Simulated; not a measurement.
# Molecular dynamics of RbBrF4

Input file:

```yaml
accuracy: low
crystal:
  lattice:
    - [7.294375, 0.0, 0.0]
    - [0.0, 7.294375, 0.0]
    - [0.0, 0.0, 11.349864]
  atoms:
    - { symbol: Rb, position: [-0.01022986, 0.01902261, 0.66279953] }
    - { symbol: Rb, position: [-0.01346284, 0.01691769, 0.10636233] }
    - { symbol: Br, position: [0.57258084, -0.01501638, -0.06476829] }
    - { symbol: Br, position: [0.04904994, 0.43162904, -0.08209624] }
    - { symbol: F, position: [0.57111081, 0.90128814, 0.49148593] }
    - { symbol: F, position: [0.28132393, 0.84645446, 0.38519836] }
    - { symbol: F, position: [0.27101579, 0.53605083, 0.85062585] }
    - { symbol: F, position: [0.51923212, 0.14747683, 0.79293088] }
    - { symbol: F, position: [0.09261378, 0.6519877, 0.02307974] }
    - { symbol: F, position: [0.39995403, 0.1202508, 0.01022247] }
    - { symbol: F, position: [0.18656801, 0.28986555, 0.55394229] }
    - { symbol: F, position: [-0.01214467, 0.28690298, 0.32478114] }
    - { symbol: Rb, position: [0.49619642, 0.4745804, 0.14840023] }
    - { symbol: Rb, position: [0.41693875, 0.58547391, 0.56800059] }
    - { symbol: Br, position: [-0.01910048, 0.43753046, 0.46171963] }
    - { symbol: Br, position: [0.42813529, 0.07032419, 0.40849286] }
    - { symbol: F, position: [0.83905722, 0.42105762, 0.00041554] }
    - { symbol: F, position: [1.03127702, 0.2011587, 0.83945979] }
    - { symbol: F, position: [0.34982166, 0.2990106, 0.31473545] }
    - { symbol: F, position: [0.81674954, 0.62726105, 0.40097039] }
    - { symbol: F, position: [0.61568416, 0.25039869, 0.4745315] }
    - { symbol: F, position: [1.002445, 0.6010785, 0.60170776] }
    - { symbol: F, position: [0.61735518, 0.82907012, 0.07280747] }
    - { symbol: F, position: [0.78632555, 0.8765155, 0.84226332] }
basis:
  ecutwfc: 420.0
kpoints:
  mp_grid: { grid: [1, 1, 1] }
hamiltonian:
  xc: pbe
scf:
  occupations: { method: fermi_dirac, width: 0.05 }
  lower_state_search: "off"
md:
  timestep: 2
  n_steps: 280
  ensemble: nvt_langevin
  temperature: 910.0
  initial_velocities: maxwell_boltzmann
  seed: 32484
  friction: 0.02
```

Command:

```bash
$ dft run input.yaml --threads 1 --pin off --max-ram 3072MiB --backend cpu --events-out ev --progress --plain --runs-dir out
```

It goes on from the last frame of an earlier run, with new velocities.

Output, in part (step lines):

```
md step     0: t =     0.00 fs  T =   872.1 K  F+E_penalty+E_count = -37128.34409150 eV  E_kin = 2.705412 eV  (12 SCF iters)
md step     1: t =     2.00 fs  T =   905.9 K  F+E_penalty+E_count = -37128.31925389 eV  E_kin = 2.810374 eV  (10 SCF iters)
md step     2: t =     4.00 fs  T =   917.3 K  F+E_penalty+E_count = -37128.27965575 eV  E_kin = 2.845700 eV  (10 SCF iters)
md step     3: t =     6.00 fs  T =  1032.0 K  F+E_penalty+E_count = -37128.22979083 eV  E_kin = 3.201506 eV  (10 SCF iters)
md step     4: t =     8.00 fs  T =  1051.2 K  F+E_penalty+E_count = -37128.20577095 eV  E_kin = 3.260930 eV  (10 SCF iters)
md step     5: t =    10.00 fs  T =  1075.3 K  F+E_penalty+E_count = -37128.20026427 eV  E_kin = 3.335887 eV  (9 SCF iters)
md step     6: t =    12.00 fs  T =  1101.2 K  F+E_penalty+E_count = -37128.17358803 eV  E_kin = 3.416212 eV  (10 SCF iters)
md step     7: t =    14.00 fs  T =  1016.0 K  F+E_penalty+E_count = -37128.14022860 eV  E_kin = 3.151771 eV  (8 SCF iters)
[... lines left out ...]
md step   280: t =   560.00 fs  T =   946.7 K  F+E_penalty+E_count = -37128.22318412 eV  E_kin = 2.937007 eV  (10 SCF iters)
```

The steps, from the saved trajectory:

```tsv
time (fs)	T (K)	potential energy less start (eV)
0.0	872	0.000
18.0	1065	0.234
36.0	1237	0.031
54.0	1020	-0.054
72.0	792	0.046
90.0	865	0.441
108.0	927	-0.408
126.0	846	-0.230
144.0	971	-0.271
162.0	912	-0.007
180.0	976	-0.471
198.0	819	-0.006
216.0	1004	-0.312
234.0	840	-0.124
252.0	709	-0.300
270.0	700	-0.376
288.0	878	-0.043
306.0	993	-0.384
324.0	1028	-0.635
342.0	896	-0.228
360.0	704	-0.497
378.0	764	-0.264
396.0	957	-0.429
414.0	888	0.035
432.0	897	-0.049
450.0	822	-0.354
468.0	843	-0.011
486.0	845	-0.057
504.0	1188	0.058
522.0	1069	-0.075
540.0	892	0.511
558.0	1002	0.173
```

All steps were run. A run of 0.56 ps of so small a system gives no equilibrium averages. Limits of this set-up: coarse k mesh, low accuracy level.

Mean squared displacements from the first frame to the last, about the centre of mass: Rb 0.61 Å², Br 0.43 Å², F 1.16 Å².

Last frame:

```xyz
24
Lattice="7.2944 0.0000 0.0000 0.0000 7.2944 0.0000 0.0000 0.0000 11.3499" Properties=species:S:1:pos:R:3
Rb 0.130 -0.470 7.852
Rb -0.243 -0.430 1.734
Br 4.171 0.087 -0.560
Br 0.289 3.069 -0.682
F 3.630 6.195 6.085
F 2.741 6.353 3.125
F 1.381 3.417 9.142
F 4.046 1.120 9.194
F 0.453 4.827 0.284
F 2.609 0.700 0.456
F 0.339 2.716 6.120
F -0.390 1.221 3.941
Rb 3.143 3.477 1.292
Rb 3.365 3.305 7.321
Br -0.736 3.059 4.318
Br 3.500 0.190 4.507
F 6.696 2.457 1.056
F 7.468 1.527 9.735
F 3.594 1.410 2.872
F 5.457 3.646 3.013
F 4.478 1.581 5.702
F 6.569 5.040 4.874
F 4.565 6.135 0.988
F 5.554 6.384 9.898
```

The run took 14 min on 1 CPU thread of a shared host.
